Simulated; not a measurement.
# HCl on a Si(100) slab cut from the Fd-3m phase: a line through a two-coordinate scan, part 3 of 4

Aim: follow the energy of HCl on a Si(100) slab cut from the Fd-3m phase (16 atoms of substrate and one adsorbate in a 2 × 2 cell) along one coordinate, distance Cl17-H18, with the other held at height of the HCl axis above the plane of Si13 = 1.44 Å.

DFT PBE, scalar-relativistic, plane waves, PAW. The steps go on from the part before.

### 10 Point (3.190 Å, 1.44 Å)

input.yaml reads:

```yaml
crystal:
  lattice:
    - [7.7350711403, 0.0, 0.0]
    - [0.0, 7.7350711403, 0.0]
    - [0.0, 0.0, 22.1115149602]
  atoms:
    - { symbol: Si, position: [0.0, 0.25, 0.1809012185] }
    - { symbol: Si, position: [0.0, 0.75, 0.1809012185] }
    - { symbol: Si, position: [0.5, 0.25, 0.1809012185] }
    - { symbol: Si, position: [0.5, 0.75, 0.1809012185] }
    - { symbol: Si, position: [0.0, 0.0, 0.2427414098] }
    - { symbol: Si, position: [0.0, 0.5, 0.2427414098] }
    - { symbol: Si, position: [0.5, 0.0, 0.2427414098] }
    - { symbol: Si, position: [0.5, 0.5, 0.2427414098] }
    - { symbol: Si, position: [0.25, 0.0, 0.306198533] }
    - { symbol: Si, position: [0.25, 0.5, 0.306198533] }
    - { symbol: Si, position: [0.75, 0.0, 0.306198533] }
    - { symbol: Si, position: [0.75, 0.5, 0.306198533] }
    - { symbol: Si, position: [0.25, 0.25, 0.3668457351] }
    - { symbol: Si, position: [0.25, 0.75, 0.3668457351] }
    - { symbol: Si, position: [0.75, 0.25, 0.3668457351] }
    - { symbol: Si, position: [0.75, 0.75, 0.3668457351] }
    - { symbol: Cl, position: [0.2937963373, 1.0, 0.4319701738] }
    - { symbol: H, position: [0.7062036627, 1.0, 0.4319701738] }
basis:
  ecutwfc: 420
kpoints:
  mp_grid: { grid: [4, 4, 1] }
hamiltonian:
  xc: pbe
  pseudopotentials: { kind: paw, paw: { folder: soft_1 } }
scf:
  occupations: { method: gaussian, width: 0.05 }
output:
  forces: true
  eigenvalues: true
efield:
  axis: 3
  dipole_correction: true
  ramp_width: 0.04
```

Started as:

```
$ dft run input.yaml --threads 1 --pin off --max-ram 3072MiB --backend cpu --events-out ev --progress --plain --runs-dir out
```

Standard output:

```text
Warning: RAYON_NUM_THREADS=1 ignored (pool sized by the plan → 1); use --threads N
Engine: dft, x86_64-unknown-linux-gnu
Pseudopotentials: kind: paw
Pseudopotential: Si, paw, valence charge 4, recommended cutoff 420 eV (normal), <dir>
Pseudopotential: Cl, paw, valence charge 7, recommended cutoff 420 eV (normal), <dir>
Pseudopotential: H, paw, valence charge 1, recommended cutoff 420 eV (normal), <dir>
Functional definition: PBE
  parameter kappa = 0.804
  parameter beta = 0.06672455060314922
  exchange = pbe_x(kappa = kappa, mu = beta*pi^2/3)
  correlation = pbe_c(beta = beta)
Crystal: 18 atoms, lattice volume = 1322.961 Å³
Basis set: ecut = 420 eV, 25797 PW (Γ), exchange–correlation on 108×108×300 points (8 copies of the dense FFT grid, shifted against one another)
Bands: 54, of which v1, the nominal top of the filled ones, is band 36 counted from 1 (35 counted from 0)
Symmetry: 2 space group operations
Space group: Pm (ITA 6), of the structure as read, at distance tolerance 1.1e-4 Å
k-points: 9 of 16 (time reversal used)
Non-local potential: Si, projectors of the file, l = 0: 2, l = 1: 2, l = 2: 1
Non-local potential: Cl, projectors of the file, l = 0: 2, l = 1: 2, l = 2: 1
Non-local potential: H, projectors of the file, l = 0: 2, l = 1: 1
PAW form: soft (Blöchl's): semilocal exchange-correlation on the pseudo side does not see the compensation charge
PAW one-centre angular grid: Si, 110 points (default); XC on 64 Gauss nodes
PAW one-centre angular grid: Cl, 110 points (default); XC on 64 Gauss nodes
PAW one-centre angular grid: H, 110 points (default); XC on 64 Gauss nodes
Initial wavefunctions: pseudopotential atomic-orbital guess
Functional: x = pbe(κ = 0.804, μ = 0.2195149727645171), c = pbe(β = 0.06672455060314922)
SCF iter   1: F=—  HF=-11255.039808 eV  |F-HF|=—  |Δ(HF+E_count)|=         —  Δρ=2.05e-2  dr2=9.91e0  ethr=3.10e-3  p=-0.000 e·Å  D=-1.38e-7 V/Å  ΔV_dip=0.00 eV  dr2_dipole=9.82e-2  V_vac-E_F(+/−)=6.05/6.05 eV  ⟨swp⟩=10.6  Hψ=3190  notcnv=0  defer=19
efield: sawtooth ramp at fractional position 0.7864 (placed from the atoms, in the widest stretch of the axis that holds none; the zero of the levels goes with the place), width 0.0400; the density the first Hamiltonian is built on has a dipole p = -0.000 e·Å; the dipole correction subtracts the counter field D = -1.38e-7 V/Å, which shifts the + side's vacuum level by +0.00 eV against the − side's; the planar-averaged density in the ramp window peaks in size at 2.8e-7 e/Å³
preconditioner: auto → LDOS  [metal: Δε(μ)=0.022 eV  Ē_g=6.778 eV  σ=0.050 eV  W_gap=0.24  n_scr=102 (ndim 8)  ℏωp=8.5 eV  f_vac=0.589  D(μ)=13.81/eV (n_scr^D=56)  β→1.0]
SCF iter   2: F=—  HF=-11252.989418 eV  |F-HF|=—  |Δ(HF+E_count)|=    2.05e0  Δρ=6.05e-3  dr2=1.39e0  ethr=3.10e-3  p=0.020 e·Å  D=2.71e-3 V/Å  ΔV_dip=-0.06 eV  dr2_dipole=1.70e-3  V_vac-E_F(+/−)=5.36/5.42 eV  ⟨swp⟩=3.6  Hψ=1174  notcnv=0  defer=86
SCF iter   3: F=—  HF=-11252.888200 eV  |F-HF|=—  |Δ(HF+E_count)|=   1.01e-1  Δρ=3.10e-3  dr2=3.40e-1  ethr=1.93e-3  p=-0.039 e·Å  D=-5.27e-3 V/Å  ΔV_dip=0.12 eV  dr2_dipole=1.24e-3  V_vac-E_F(+/−)=5.44/5.33 eV  ⟨swp⟩=3.0  Hψ=789  notcnv=0  defer=86
SCF iter   4: F=—  HF=-11252.820309 eV  |F-HF|=—  |Δ(HF+E_count)|=   6.79e-2  Δρ=7.74e-4  dr2=2.31e-2  ethr=4.73e-4  p=-0.024 e·Å  D=-3.29e-3 V/Å  ΔV_dip=0.07 eV  dr2_dipole=3.12e-5  V_vac-E_F(+/−)=5.36/5.28 eV  ⟨swp⟩=3.4  Hψ=936  notcnv=0  defer=85
SCF iter   5: F=—  HF=-11252.818574 eV  |F-HF|=—  |Δ(HF+E_count)|=   1.73e-3  Δρ=3.39e-4  dr2=5.15e-3  ethr=3.21e-5  p=-0.023 e·Å  D=-3.21e-3 V/Å  ΔV_dip=0.07 eV  dr2_dipole=1.72e-5  V_vac-E_F(+/−)=5.33/5.26 eV  ⟨swp⟩=2.1  Hψ=712  notcnv=0  defer=85
SCF iter   6: F=—  HF=-11252.818206 eV  |F-HF|=—  |Δ(HF+E_count)|=   3.68e-4  Δρ=1.11e-4  dr2=4.48e-4  ethr=7.16e-6  p=-0.025 e·Å  D=-3.48e-3 V/Å  ΔV_dip=0.08 eV  dr2_dipole=1.13e-5  V_vac-E_F(+/−)=5.32/5.25 eV  ⟨swp⟩=2.4  Hψ=638  notcnv=0  defer=85
SCF iter   7: F=—  HF=-11252.818238 eV  |F-HF|=—  |Δ(HF+E_count)|=   3.13e-5  Δρ=4.10e-5  dr2=4.77e-5  ethr=6.23e-7  p=-0.024 e·Å  D=-3.35e-3 V/Å  ΔV_dip=0.07 eV  dr2_dipole=3.55e-7  V_vac-E_F(+/−)=5.32/5.24 eV  ⟨swp⟩=2.2  Hψ=681  notcnv=0  defer=85
SCF iter   8: F=—  HF=-11252.818362 eV  |F-HF|=—  |Δ(HF+E_count)|=   1.24e-4  Δρ=1.47e-5  dr2=5.10e-6  ethr=6.63e-8  p=-0.025 e·Å  D=-3.37e-3 V/Å  ΔV_dip=0.07 eV  dr2_dipole=9.01e-8  V_vac-E_F(+/−)=5.32/5.24 eV  ⟨swp⟩=2.0  Hψ=743  notcnv=0  defer=85
SCF iter   9: F=—  HF=-11252.818365 eV  |F-HF|=—  |Δ(HF+E_count)|=   2.73e-6  Δρ=4.53e-6  dr2=6.14e-7  ethr=7.08e-9  p=-0.025 e·Å  D=-3.35e-3 V/Å  ΔV_dip=0.07 eV  dr2_dipole=3.74e-8  V_vac-E_F(+/−)=5.32/5.24 eV  ⟨swp⟩=2.0  Hψ=682  notcnv=0  defer=85
SCF iter  10: F=-11252.818366 eV  HF=-11252.818366 eV  |F-HF|=1.46e-7  |Δ(HF+E_count)|=   9.78e-7  Δρ=1.44e-6  dr2=5.50e-8  ethr=1.39e-10  p=-0.025 e·Å  D=-3.35e-3 V/Å  ΔV_dip=0.07 eV  dr2_dipole=1.60e-11  V_vac-E_F(+/−)=5.32/5.24 eV  ⟨swp⟩=22.2  Hψ=3831  notcnv=0
SCF 1 converged in 10 iterations: F = -11252.818366 eV  dr2 = 5.50e-8
SCF converged after 10 iterations
Free energy (F): -11252.818366 eV
Harris-Foulkes:  -11252.818366 eV  (|F-HF|=1.46e-7)
Internal energy: -11252.801601 eV  (E = F + TS)
E sigma→0 (E₀):  -11252.809983 eV
Entropy (-TS):   -0.016765 eV (-0.931 meV/atom)
Fermi energy:    -2.299946 eV
Dipole field:    D = -0.003350 V/Å  (p = -0.024493 e·Å, saw-weighted, corrected)
Work function:   Φ+ = 5.3175 eV   Φ− = 5.2434 eV
Levels:          The Fermi level and band energies are counted from a zero that moves with the ramp; work functions are not
--- Per-component energies (eV) ---
  E_band       = -499.109918
  E_kinetic    = 774.308067
  E_local      = -15280.453745  (includes V_loc(G=0)·N_el)
  E_nonlocal   = 394.665782
  E_hartree    = 7247.649460
  E_xc         = -997.807828
  E_vxc        = -861.315010  (∫ρ·V_xc dr)
  E_paw        = -8836.926094  (= ΣΔE_a)
  E_vpaw       = -21.535549  (= ΣTr[D̂ρ^β])
  E_aug_tail   = 0.000094  (compensation charges beyond the density's cutoff)
  E_efield     = 0.000041  (sawtooth field / dipole correction)
  E_vefield    = -0.078483  (∫n·V_field dr)
  E_ewald      = 5445.762623
  E_smearing   = -0.016765  (= −TS)
  E_closure    = 0.000000  (closes the sum)
  Σ components = -11252.818366   (vs F -11252.818366, Δ=0.00e0)
--- Forces (eV/Å), atoms counted from 1 ---
  atom   1  Si     0.12724306     0.05338431     0.23786507
  atom   2  Si     0.12724306    -0.05338431     0.23786507
  atom   3  Si    -0.13756365     0.09794062     0.19363667
  atom   4  Si    -0.13756365    -0.09794062     0.19363667
  atom   5  Si     0.03892968     0.00000000    -0.26812230
  atom   6  Si    -0.11309221     0.00000000    -0.05254540
  atom   7  Si    -0.04046013     0.00000000    -0.16390577
  atom   8  Si     0.15033298     0.00000000    -0.13755810
  atom   9  Si    -0.19173255     0.00000000    -0.69991897
  atom  10  Si     0.23366504     0.00000000    -0.25209976
  atom  11  Si     0.11698304     0.00000000    -0.26156052
  atom  12  Si    -0.11476915     0.00000000    -0.05919325
  atom  13  Si    -0.22585422    -0.80551085    -0.10103647
  atom  14  Si    -0.22585422     0.80551085    -0.10103647
  atom  15  Si    -0.00714578    -1.22359652     0.52973380
  atom  16  Si    -0.00714578     1.22359652     0.52973380
  atom  17  Cl     0.13428715     0.00000000     1.08051657
  atom  18  H      0.27252012     0.00000000    -0.90597599
  max |Σ_I F_I| component: 3.47e-5 eV/Å
--- Band table (eV; the first three rows and the last of 9) ---
  k-point 0: bands = ["-18.2543", "-13.1589", "-11.7572", "-11.6614", "-11.4496", "-11.0466", "-10.2995", "-9.9159", "-9.7035", "-9.5340", "-9.1126", "-8.8744", "-8.4156", "-7.8822", "-7.6369", "-7.4302", "-6.9790", "-6.2493", "-6.0359", "-5.2062", "-5.1800", "-4.3124", "-4.2281", "-4.1858", "-4.0764", "-4.0706", "-3.6544", "-3.5786", "-3.4798", "-3.3863", "-3.2667", "-3.2352", "-3.1601", "-2.8822", "-2.7194", "-2.3400", "-2.3064", "-1.8268", "-1.5105", "-1.5079", "-1.1932", "-1.0107", "-0.6023", "-0.3967", "-0.2796", "0.2507", "0.3011", "0.3352", "0.4209", "0.5580", "0.7283", "0.8764", "1.1931", "1.8636"]
  k-point 1: bands = ["-18.2539", "-13.0375", "-12.1249", "-11.5404", "-11.3142", "-10.9214", "-10.5804", "-10.2719", "-10.0151", "-9.5155", "-8.7737", "-8.2006", "-8.0556", "-7.6967", "-7.4915", "-7.4005", "-6.9430", "-6.2120", "-6.0589", "-5.4970", "-5.3287", "-5.0025", "-4.5283", "-4.5189", "-4.2153", "-4.1447", "-3.9979", "-3.8329", "-3.4330", "-3.3328", "-3.2319", "-3.1353", "-3.0850", "-2.7857", "-2.6056", "-2.5198", "-2.1579", "-2.0882", "-1.6851", "-1.4899", "-1.2379", "-0.8961", "-0.3492", "-0.1523", "0.0724", "0.2300", "0.4752", "0.7770", "0.8965", "1.0965", "1.4405", "1.4525", "1.5217", "1.5717"]
  k-point 2: bands = ["-18.2536", "-12.7560", "-12.5797", "-11.2569", "-11.0760", "-10.9503", "-10.8697", "-10.5896", "-10.4845", "-9.0329", "-8.5049", "-8.0584", "-7.7063", "-7.5462", "-7.4956", "-6.8924", "-6.7968", "-6.1350", "-5.8611", "-5.7324", "-5.6098", "-5.4219", "-5.2296", "-5.0669", "-5.0632", "-4.2161", "-3.8660", "-3.8458", "-3.6381", "-3.0524", "-3.0207", "-2.9292", "-2.8015", "-2.7151", "-2.4435", "-2.3751", "-2.3637", "-2.2832", "-2.0592", "-1.4904", "-1.4464", "-0.6260", "-0.5116", "-0.0776", "0.0434", "0.4291", "0.4776", "1.0673", "1.5133", "1.6411", "1.6696", "1.7661", "1.8811", "1.9153"]
  k-point 8: bands = ["-18.2535", "-12.3194", "-12.2367", "-12.1247", "-12.0987", "-10.6135", "-10.4422", "-10.4019", "-10.3715", "-8.9268", "-8.2066", "-8.1555", "-8.1305", "-7.2332", "-6.8984", "-6.5154", "-6.4956", "-6.3579", "-6.0732", "-5.9254", "-5.5932", "-5.2887", "-5.2724", "-5.1787", "-5.1633", "-5.0644", "-4.9475", "-3.8587", "-3.5452", "-2.9714", "-2.9436", "-2.7901", "-2.7329", "-2.6647", "-2.3609", "-2.3485", "-1.8555", "-1.8396", "-1.7008", "-1.5000", "-1.4932", "-1.3928", "-1.1757", "-1.0945", "-0.9520", "1.5053", "1.6510", "1.8221", "1.9628", "2.0887", "2.1282", "2.1668", "2.1899", "2.2551"]
```

Wall time 51 s (1 thread of Intel Xeon Platinum 8259CL at 2.50GHz (Skylake/Cascade Lake), shared host); peak memory 1.3 GiB.

This gives work function 5.32 eV (top face), 5.24 eV (bottom face); dipole along +c -0.024 e·Å per cell.

(Part 3 of 4 ends here.)
